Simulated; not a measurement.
# Te: from the listed structure to its properties

This session takes Te and sets out to relax cell and atoms, see whether it has a gap, which orbitals make up the states near it and how charge is shared and compare with the cell as listed.

Computed with an electronic-structure code (DFT PBE, scalar-relativistic, plane waves, PAW, unless a step's input says otherwise).

## 1. Starting point

The structure is orthorhombic, space group Pmc2_1 (No. 26). The conventional cell has a = 3.131 Å, b = 4.743 Å, c = 8.986 Å, α = 90.00°, β = 90.00°, γ = 90.00°. Around Te (site symmetry m) lie 6 Te at 3.06 to 3.46 Å.

As a file:

```
CELL_PARAMETERS angstrom
3.13077 0.00000 0.00000
0.00000 4.74291 0.00000
0.00000 0.00000 8.98561
ATOMIC_POSITIONS crystal
Te 0.50000 0.54527 0.76081
Te 0.50000 0.45473 0.26081
Te 0.50000 0.98747 0.00919
Te 0.50000 0.01253 0.50919
```

The structure comes from the Materials Project (structure only).

## 2. Probe: one point at the start

input.yaml

```yaml
crystal:
  lattice:
    - [3.130769, 0.0, 0.0]
    - [0.0, 4.742908, 0.0]
    - [0.0, 0.0, 8.985613]
  atoms:
    - { symbol: Te, position: [0.5, 0.545271, 0.760814] }
    - { symbol: Te, position: [0.5, 0.454729, 0.260814] }
    - { symbol: Te, position: [0.5, 0.987468, 0.009186] }
    - { symbol: Te, position: [0.5, 0.012532, 0.509186] }
basis:
  ecutwfc: 420
kpoints:
  mp_grid: { grid: [6, 4, 2] }
hamiltonian:
  xc: pbe
scf:
  occupations: { method: gaussian, width: 0.1 }
output:
  forces: true
  stress: true
  eigenvalues: true
```

Output (excerpt; [...] marks lines left out):

```text
[...]
SCF converged after 6 iterations
Free energy (F): -27919.433149 eV
[...]
E sigma→0 (E₀):  -27919.425306 eV
Entropy (-TS):   -0.015686 eV (-3.922 meV/atom)
Fermi energy:    9.107008 eV
[...]
--- Forces (eV/Å), atoms counted from 1 ---
  atom   1  Te     0.00000000     0.26061658     0.06429326
  atom   2  Te     0.00000000    -0.26061658     0.06429326
  atom   3  Te     0.00000000    -0.09116576    -0.06428623
  atom   4  Te     0.00000000     0.09116576    -0.06428623
[...]
--- Stress (GPa, compression-positive) ---
        3.275931       0.000000      -0.000000
        0.000000      -1.779605      -0.000000
       -0.000000      -0.000000      -1.460538
  P = ⅓ Tr σ = 0.0119 GPa (0.119 kbar)
--- Band table (eV; the first three rows and the last of 24) ---
[...]
```

It took 4.6 s on 1 thread of an x86-64 CPU, shared host; peak memory 0.43 GiB.

From the probe: pressure 0.0 GPa, largest force 0.27 eV/Å, gap on this mesh none (metal). The gap decides the next run's mesh: 14×10×6 points.

## 3. Full relaxation

Changes to input.yaml since step 2:

```diff
@@ -13,3 +13,3 @@
 kpoints:
-  mp_grid: { grid: [6, 4, 2] }
+  mp_grid: { grid: [14, 10, 6] }
 hamiltonian:
@@ -22 +22,6 @@
   eigenvalues: true
+relax:
+  adjacent_minimum: "off"
+  f_tol: 0.005
+  max_steps: 80
+  cell: { stress_tol: 0.05 }
```

Output:

```text
Warning: RAYON_NUM_THREADS=1 ignored (pool sized by the plan → 1); use --threads N
Engine: dft, x86_64-unknown-linux-gnu
Pseudopotentials: kind: paw
Pseudopotential: Te, paw, valence charge 16, recommended cutoff 420 eV (normal), Te.paw
Functional definition: PBE
  parameter kappa = 0.804
  parameter beta = 0.06672455060314922
  exchange = pbe_x(kappa = kappa, mu = beta*pi^2/3)
  correlation = pbe_c(beta = beta)
Crystal: 4 atoms, lattice volume = 133.427 Å³
Basis set: ecut = 420 eV, 2595 PW (Γ), exchange–correlation on 48×64×128 points (8 copies of the dense FFT grid, shifted against one another)
Bands: 39, of which v1, the nominal top of the filled ones, is band 32 counted from 1 (31 counted from 0)
Symmetry: 4 space group operations
Space group: Pmc21 (ITA 26), of the structure as read, at distance tolerance 5.1e-5 Å
k-points: 192 of 840 (time reversal used)
Non-local potential: Te, projectors of the file, l = 0: 2, l = 1: 2, l = 2: 2, l = 3: 2
PAW form: soft (Blöchl's): semilocal exchange-correlation on the pseudo side does not see the compensation charge
PAW one-centre angular grid: Te, 590 points (default); XC on 64 Gauss nodes
Initial density: superposition of atomic densities (neutral atoms: chi_scale 0, normalization atom), corrected by the library's trained network
Initial wavefunctions: pseudopotential atomic-orbital guess
Functional: x = pbe(κ = 0.804, μ = 0.2195149727645171), c = pbe(β = 0.06672455060314922)
SCF iter   1: F=—  HF=-27919.633070 eV  |F-HF|=—  |Δ(HF+E_count)|=         —  Δρ=9.59e-4  dr2=1.52e-3  ethr=1.77e-3  ⟨swp⟩=8.1  Hψ=32069  notcnv=0  defer=6
preconditioner: auto → LDOS  [metal: Δε(μ)=0.029 eV  Ē_g=8.767 eV  σ=0.100 eV  W_gap=0.16  n_scr=26 (ndim 8)  ℏωp=15.7 eV  f_vac=0.027  D(μ)=1.92/eV (n_scr^D=10)  β→1.0]
SCF iter   2: F=—  HF=-27919.630427 eV  |F-HF|=—  |Δ(HF+E_count)|=   2.64e-3  Δρ=5.56e-4  dr2=3.41e-4  ethr=2.38e-6  ⟨swp⟩=2.9  Hψ=16486  notcnv=0  defer=11
SCF iter   3: F=—  HF=-27919.630185 eV  |F-HF|=—  |Δ(HF+E_count)|=   2.43e-4  Δρ=1.17e-4  dr2=2.62e-5  ethr=5.32e-7  ⟨swp⟩=2.0  Hψ=13322  notcnv=0  defer=11
SCF iter   4: F=—  HF=-27919.630257 eV  |F-HF|=—  |Δ(HF+E_count)|=   7.21e-5  Δρ=7.80e-5  dr2=1.01e-5  ethr=4.10e-8  ⟨swp⟩=2.0  Hψ=13217  notcnv=0  defer=11
SCF iter   5: F=—  HF=-27919.630253 eV  |F-HF|=—  |Δ(HF+E_count)|=   3.97e-6  Δρ=1.38e-5  dr2=1.90e-7  ethr=1.57e-8  ⟨swp⟩=2.0  Hψ=12636  notcnv=0  defer=11
SCF iter   6: F=-27919.630253 eV  HF=-27919.630253 eV  |F-HF|=5.73e-9  |Δ(HF+E_count)|=   5.33e-8  Δρ=2.84e-6  dr2=1.01e-8  ethr=1.56e-10  ⟨swp⟩=10.1  Hψ=33472  notcnv=0
SCF 1 converged in 6 iterations: F = -27919.630253 eV  dr2 = 1.01e-8
relax step   1: F+E_penalty+E_count = -27919.63025277 eV  Δ(F+E_penalty+E_count) = +0.000e0 eV  max|allowed force component| = 1.286e-2 eV/Å  Δτ_max = 0.0000 Å  P = -0.061 GPa  Ω = 133.427 Å³  (6 SCF iters, dr2 threshold 1.00e-7 eV, accepted)
Crystal: 4 atoms, lattice volume = 132.896 Å³
Basis set: ecut = 420 eV, 2609 PW (Γ), exchange–correlation on 48×64×128 points (8 copies of the dense FFT grid, shifted against one another)
Initial density: handed on by an earlier stage of this run
Initial wavefunctions: those handed on with the density
iter 1 solved again at ethr=1.78e-6 eV; its pass at ethr=3.10e-3 eV (dr2=1.14e-3 eV) is discarded
SCF iter   1: F=—  HF=-27919.653280 eV  |F-HF|=—  |Δ(HF+E_count)|=         —  Δρ=7.64e-4  dr2=9.08e-4  ethr=1.78e-6  ⟨swp⟩=2.4  Hψ=43404  notcnv=0
preconditioner: auto → LDOS  [metal: Δε(μ)=0.003 eV  Ē_g=8.772 eV  σ=0.100 eV  W_gap=0.02  n_scr=26 (ndim 8)  ℏωp=15.8 eV  f_vac=0.026  D(μ)=1.98/eV (n_scr^D=10)  β→1.0]
SCF iter   2: F=—  HF=-27919.653087 eV  |F-HF|=—  |Δ(HF+E_count)|=   1.93e-4  Δρ=2.55e-4  dr2=1.00e-4  ethr=1.42e-6  ⟨swp⟩=2.0  Hψ=9789  notcnv=0
SCF iter   3: F=—  HF=-27919.653122 eV  |F-HF|=—  |Δ(HF+E_count)|=   3.49e-5  Δρ=7.46e-5  dr2=8.92e-6  ethr=1.57e-7  ⟨swp⟩=2.0  Hψ=12862  notcnv=0
SCF iter   4: F=—  HF=-27919.653120 eV  |F-HF|=—  |Δ(HF+E_count)|=   1.62e-6  Δρ=2.66e-5  dr2=1.05e-6  ethr=1.39e-8  ⟨swp⟩=2.0  Hψ=13643  notcnv=0
SCF iter   5: F=-27919.653120 eV  HF=-27919.653120 eV  |F-HF|=3.70e-8  |Δ(HF+E_count)|=   1.63e-7  Δρ=6.56e-6  dr2=7.26e-8  ethr=6.25e-10  ⟨swp⟩=7.2  Hψ=30162  notcnv=0
SCF 2 converged in 5 iterations: F = -27919.653120 eV  dr2 = 7.26e-8
relax step   2: F+E_penalty+E_count = -27919.65311983 eV  Δ(F+E_penalty+E_count) = -2.287e-2 eV  max|allowed force component| = 6.157e-2 eV/Å  Δτ_max = 0.0061 Å  P = -0.044 GPa  Ω = 132.896 Å³  energy of the carried Pulay correction = +8.287e-5 eV  (5 SCF iters, dr2 threshold 4.00e-7 eV, accepted)
Crystal: 4 atoms, lattice volume = 132.179 Å³
Basis set: ecut = 420 eV, 2587 PW (Γ), exchange–correlation on 48×64×128 points (8 copies of the dense FFT grid, shifted against one another)
iter 1 solved again at ethr=1.74e-6 eV; its pass at ethr=3.10e-3 eV (dr2=1.11e-3 eV) is discarded
SCF iter   1: F=—  HF=-27919.661131 eV  |F-HF|=—  |Δ(HF+E_count)|=         —  Δρ=9.53e-4  dr2=1.12e-3  ethr=1.74e-6  ⟨swp⟩=2.0  Hψ=42760  notcnv=0
preconditioner: auto → LDOS  [metal: Δε(μ)=0.011 eV  Ē_g=8.778 eV  σ=0.100 eV  W_gap=0.06  n_scr=30 (ndim 8)  ℏωp=15.8 eV  f_vac=0.025  D(μ)=2.04/eV (n_scr^D=10)  β→1.0]
SCF iter   2: F=—  HF=-27919.661042 eV  |F-HF|=—  |Δ(HF+E_count)|=   8.88e-5  Δρ=4.19e-4  dr2=3.48e-4  ethr=1.74e-6  ⟨swp⟩=2.0  Hψ=12912  notcnv=0
SCF iter   3: F=—  HF=-27919.660959 eV  |F-HF|=—  |Δ(HF+E_count)|=   8.27e-5  Δρ=1.55e-4  dr2=3.42e-5  ethr=5.44e-7  ⟨swp⟩=2.0  Hψ=13577  notcnv=0
SCF iter   4: F=—  HF=-27919.660949 eV  |F-HF|=—  |Δ(HF+E_count)|=   1.04e-5  Δρ=2.31e-5  dr2=4.99e-7  ethr=5.35e-8  ⟨swp⟩=2.0  Hψ=13232  notcnv=0
SCF iter   5: F=-27919.660949 eV  HF=-27919.660949 eV  |F-HF|=9.18e-9  |Δ(HF+E_count)|=   4.29e-7  Δρ=4.23e-6  dr2=1.95e-8  ethr=5.76e-10  ⟨swp⟩=7.6  Hψ=30683  notcnv=0
SCF 3 converged in 5 iterations: F = -27919.660949 eV  dr2 = 1.95e-8
relax step   3: F+E_penalty+E_count = -27919.66094940 eV  Δ(F+E_penalty+E_count) = -7.830e-3 eV  max|allowed force component| = 5.835e-2 eV/Å  Δτ_max = 0.0357 Å  P = -0.001 GPa  Ω = 132.179 Å³  energy of the carried Pulay correction = +1.955e-4 eV  (5 SCF iters, dr2 threshold 3.69e-7 eV, accepted)
[... from here on, the SCF cycles and remarks between the steps are left out ...]
relax step   4: F+E_penalty+E_count = -27919.63390499 eV  Δ(F+E_penalty+E_count) = +2.704e-2 eV  max|allowed force component| = 3.480e-1 eV/Å  Δτ_max = 0.1286 Å  P = +0.219 GPa  Ω = 131.057 Å³  energy of the carried Pulay correction = +3.734e-4 eV  (6 SCF iters, dr2 threshold 2.13e-7 eV, rejected (line search))
relax step   5: F+E_penalty+E_count = -27919.66692636 eV  Δ(F+E_penalty+E_count) = -5.977e-3 eV  max|allowed force component| = 2.209e-2 eV/Å  Δτ_max = 0.0643 Å  P = +0.065 GPa  Ω = 131.306 Å³  energy of the carried Pulay correction = +3.338e-4 eV  (8 SCF iters, accepted)
relax step   6: F+E_penalty+E_count = -27919.66827418 eV  Δ(F+E_penalty+E_count) = -1.348e-3 eV  max|allowed force component| = 4.246e-3 eV/Å  Δτ_max = 0.0562 Å  P = +0.037 GPa  Ω = 131.059 Å³  energy of the carried Pulay correction = +3.732e-4 eV  (6 SCF iters, dr2 threshold 3.05e-8 eV, accepted)
relax step   7: F+E_penalty+E_count = -27919.66848454 eV  Δ(F+E_penalty+E_count) = -2.104e-4 eV  max|allowed force component| = 5.190e-3 eV/Å  Δτ_max = 0.0188 Å  P = -0.001 GPa  Ω = 131.107 Å³  energy of the carried Pulay correction = +3.654e-4 eV  (5 SCF iters, dr2 threshold 2.19e-8 eV, accepted)
relax step   8: F+E_penalty+E_count = -27919.66847181 eV  Δ(F+E_penalty+E_count) = +1.274e-5 eV  max|allowed force component| = 2.428e-3 eV/Å  Δτ_max = 0.0419 Å  P = +0.061 GPa  Ω = 130.917 Å³  energy of the carried Pulay correction = +3.959e-4 eV  (6 SCF iters, dr2 threshold 1.68e-9 eV, rejected (line search))
relax step   9: F+E_penalty+E_count = -27919.66864776 eV  Δ(F+E_penalty+E_count) = -1.632e-4 eV  max|allowed force component| = 2.372e-3 eV/Å  Δτ_max = 0.0188 Å  P = +0.005 GPa  Ω = 131.066 Å³  energy of the carried Pulay correction = +3.720e-4 eV  (6 SCF iters, accepted)
relax step  10: F+E_penalty+E_count = -27919.66864905 eV  Δ(F+E_penalty+E_count) = -1.295e-6 eV  max|allowed force component| = 1.132e-2 eV/Å  Δτ_max = 0.0261 Å  P = +0.002 GPa  Ω = 131.073 Å³  energy of the carried Pulay correction = +3.709e-4 eV  (7 SCF iters, accepted)
relax step  11: F+E_penalty+E_count = -27919.66870768 eV  Δ(F+E_penalty+E_count) = -5.863e-5 eV  max|allowed force component| = 5.011e-4 eV/Å  Δτ_max = 0.0083 Å  P = +0.000 GPa  Ω = 131.074 Å³  energy of the carried Pulay correction = +3.708e-4 eV  (5 SCF iters, dr2 threshold 8.01e-9 eV, accepted)
Initial wavefunctions: pseudopotential atomic-orbital guess (no wavefunctions were taken with the density)
iter 1 solved again at ethr=1.23e-7 eV; its pass at ethr=3.10e-3 eV (dr2=7.85e-5 eV) is discarded
SCF iter   1: F=—  HF=-27919.667519 eV  |F-HF|=—  |Δ(HF+E_count)|=         —  Δρ=1.89e-4  dr2=1.18e-6  ethr=1.23e-7  ⟨swp⟩=3.7  Hψ=49667  notcnv=0
SCF iter   2: F=—  HF=-27919.668369 eV  |F-HF|=—  |Δ(HF+E_count)|=   8.50e-4  Δρ=4.22e-6  dr2=2.94e-8  ethr=1.84e-9  ⟨swp⟩=2.5  Hψ=13295  notcnv=0
SCF iter   3: F=—  HF=-27919.668369 eV  |F-HF|=—  |Δ(HF+E_count)|=   7.68e-9  Δρ=1.89e-6  dr2=4.21e-9  ethr=4.59e-11  ⟨swp⟩=2.0  Hψ=13645  notcnv=0
SCF iter   4: F=—  HF=-27919.668369 eV  |F-HF|=—  |Δ(HF+E_count)|=  7.13e-10  Δρ=5.04e-7  dr2=4.65e-10  ethr=6.58e-12  ⟨swp⟩=2.0  Hψ=13647  notcnv=0
SCF iter   5: F=—  HF=-27919.668369 eV  |F-HF|=—  |Δ(HF+E_count)|=    0.00e0  Δρ=2.44e-7  dr2=1.06e-10  ethr=1.00e-12  ⟨swp⟩=2.0  Hψ=13651  notcnv=0
SCF iter   6: F=-27919.668369 eV  HF=-27919.668369 eV  |F-HF|=7.28e-12  |Δ(HF+E_count)|=  2.91e-11  Δρ=6.31e-8  dr2=6.75e-12  ethr=1.00e-12  ⟨swp⟩=6.8  Hψ=28588  notcnv=0
SCF 12 converged in 6 iterations: F = -27919.668369 eV  dr2 = 6.75e-12
relax step  12: F+E_penalty+E_count = -27919.66836870 eV  Δ(F+E_penalty+E_count) = +3.390e-4 eV  max|allowed force component| = 5.021e-4 eV/Å  Δτ_max = 0.0000 Å  P = -0.001 GPa  Ω = 131.074 Å³  stress off target by 4.52e-3 GPa  SCF on the basis re-selected at this cell (its energy is not comparable with the rows above)  (6 SCF iters)
basis re-selected at this cell: Δ(F+E_penalty+E_count) = +3.390e-4 eV, ΔP = -0.001 GPa vs the last step (what re-selecting the basis moved, of the pressure what is left beyond the Pulay correction that the steps carried, after the strain that the cell walked since its last selection, with what the two solves' SCF thresholds leave and, on support functions, any second-order correction that the steps lacked; it is no measure of the basis error at this ecutwfc). This SCF's stress stands 4.52e-3 GPa from its target on what of the cell is left free (relax.cell.stress_tol is 5.00e-2 GPa) and its largest allowed force component is 5.02e-4 eV/Å (relax.f_tol is 5.00e-3 eV/Å): within both
SCF converged after 6 iterations
Free energy (F): -27919.668369 eV
Harris-Foulkes:  -27919.668369 eV  (|F-HF|=7.28e-12)
Internal energy: -27919.657221 eV  (E = F + TS)
E sigma→0 (E₀):  -27919.662795 eV
Entropy (-TS):   -0.011148 eV (-2.787 meV/atom)
Fermi energy:    9.345686 eV
--- Per-component energies (eV) ---
  E_band       = -1032.434262
  E_kinetic    = 718.974258
  E_local      = -4854.597518  (includes V_loc(G=0)·N_el)
  E_nonlocal   = -1242.262894
  E_hartree    = 3138.448266
  E_xc         = -495.968941
  E_vxc        = -414.763634  (∫ρ·V_xc dr)
  E_paw        = -18647.330788  (= ΣΔE_a)
  E_vpaw       = -1516.680408  (= ΣTr[D̂ρ^β])
  E_aug_tail   = -0.000727  (compensation charges beyond the density's cutoff)
  E_ewald      = -6536.918876
  E_smearing   = -0.011148  (= −TS)
  E_closure    = 0.000000  (closes the sum)
  Σ components = -27919.668369   (vs F -27919.668369, Δ=0.00e0)
--- Forces (eV/Å), atoms counted from 1 ---
  atom   1  Te    -0.00000000     0.00050213    -0.00009946
  atom   2  Te     0.00000000    -0.00050213    -0.00009946
  atom   3  Te    -0.00000000    -0.00013128     0.00009946
  atom   4  Te    -0.00000000     0.00013128     0.00009946
  max |Σ_I F_I| component: 3.55e-9 eV/Å
--- Stress (GPa, compression-positive) ---
        0.000140      -0.000000      -0.000000
       -0.000000      -0.004520      -0.000000
       -0.000000      -0.000000       0.000642
  P = ⅓ Tr σ = -0.0012 GPa (-0.012 kbar)
--- Band table (eV; the first three rows and the last of 192) ---
  k-point 0: bands = ["-28.0479", "-28.0458", "-28.0299", "-28.0299", "-28.0228", "-28.0145", "-28.0064", "-28.0064", "-28.0043", "-28.0040", "-28.0028", "-28.0028", "-27.9975", "-27.9975", "-27.9971", "-27.9971", "-27.9909", "-27.9905", "-27.9903", "-27.9570", "-4.2592", "-2.8780", "-2.8779", "-0.7806", "4.9408", "4.9646", "6.8390", "6.8391", "6.9736", "6.9736", "10.4624", "10.5315", "10.5432", "11.5317", "11.6492", "11.6493", "13.1293", "15.4535", "15.4912"]
  k-point 1: bands = ["-28.0464", "-28.0452", "-28.0340", "-28.0259", "-28.0223", "-28.0151", "-28.0144", "-28.0105", "-28.0040", "-28.0037", "-28.0023", "-27.9992", "-27.9989", "-27.9957", "-27.9953", "-27.9914", "-27.9910", "-27.9907", "-27.9905", "-27.9586", "-4.2184", "-3.2781", "-2.4360", "-0.8772", "5.0115", "5.0182", "6.2794", "6.4116", "7.4823", "7.6069", "10.2833", "10.3092", "10.4993", "11.3190", "11.7032", "11.9989", "13.0726", "15.2615", "15.5370"]
  k-point 2: bands = ["-28.0436", "-28.0419", "-28.0378", "-28.0254", "-28.0221", "-28.0206", "-28.0165", "-28.0145", "-28.0034", "-28.0031", "-28.0008", "-28.0005", "-27.9985", "-27.9941", "-27.9937", "-27.9929", "-27.9914", "-27.9912", "-27.9800", "-27.9632", "-4.0965", "-3.6208", "-1.9752", "-1.1442", "5.1785", "5.2131", "5.8124", "5.9268", "8.1939", "8.3000", "9.6832", "9.7372", "10.6086", "11.0268", "12.2044", "12.3443", "12.9091", "14.0404", "15.6893"]
  k-point 191: bands = ["-28.0194", "-28.0194", "-28.0187", "-28.0187", "-28.0108", "-28.0108", "-28.0099", "-28.0099", "-28.0064", "-28.0064", "-28.0058", "-28.0058", "-28.0049", "-28.0049", "-28.0047", "-28.0047", "-27.9636", "-27.9636", "-27.9632", "-27.9632", "-1.0081", "-1.0081", "-0.9996", "-0.9996", "4.8274", "4.8274", "4.8333", "4.8333", "5.9283", "5.9283", "5.9336", "5.9336", "11.4611", "11.4611", "11.4687", "11.4687", "12.4599", "12.4599", "12.4607"]
--- Relaxed structure (11 steps of the walk, 9 accepted, 1 SCFs on fresh bases) ---
  F+E_penalty+E_count = -27919.66836870 eV   max|allowed force component| = 5.021e-4 eV/Å   (the final SCF, on the basis selected at the relaxed cell)
  cell:  # Å, volume = 131.0738 Å³
    - [3.2069323718272025, -1.8879783711603475e-33, -3.539959445925652e-33]
    - [-2.8601623819589953e-33, 4.514881279297731, -1.069124403639204e-17]
    - [-1.0160029569981796e-32, -2.025495358534823e-17, 9.052737172257887]
  atoms:
    - { symbol: Te, position: [0.5, 0.49947674946101905, 0.760001538052446] }
    - { symbol: Te, position: [0.5, 0.500523250538981, 0.26000153805244597] }
    - { symbol: Te, position: [0.5, 1.0001369411864969, 0.00999846194755397] }
    - { symbol: Te, position: [0.5, -0.00013694118649694407, 0.5099984619475538] }
```

Run time: 8.7 min. Hardware: 1 thread of an x86-64 CPU, shared host; peak memory 0.96 GiB.

The steps of the relaxation:

```csv
step,E - E(step 1) (eV/cell),largest force component (eV/Å),pressure (GPa),volume (Å³)
1,0.0000,0.0129,-0.06,133.43
2,-0.0229,0.0616,-0.04,132.90
3,-0.0307,0.0583,0.00,132.18
4,-0.0037,0.3480,0.22,131.06
5,-0.0367,0.0221,0.07,131.31
6,-0.0380,0.0042,0.04,131.06
7,-0.0382,0.0052,0.00,131.11
8,-0.0382,0.0024,0.06,130.92
9,-0.0384,0.0024,0.00,131.07
10,-0.0384,0.0113,0.00,131.07
11,-0.0385,0.0005,0.00,131.07
12,-0.0381,0.0005,0.00,131.07
```

Step 1 is the start. Step 12 repeats the geometry before it on a plane-wave basis chosen anew for that cell, so its energy need not be comparable with the rows above. The walk judges its steps with a correction for the finite basis (Pulay term) that this column leaves out, so accepted steps can climb here and lower ones be refused.

|  | before | after | change |
| --- | --- | --- | --- |
| a (Å) | 3.131 | 3.207 | +2.4 % |
| b (Å) | 4.743 | 4.515 | -4.8 % |
| c (Å) | 8.986 | 9.053 | +0.7 % |
| volume (Å³/atom) | 33.36 | 32.77 | -1.8 % |
| shortest distance (Å) | 3.063 | 3.194 | +4.3 % |
| space group (0.01 Å) | Pmc2_1 | Cmmm | changed |

The run keeps the 4 symmetry operations of the start, so it could not have lowered the symmetry.

(Continued in part 2 of 2.)
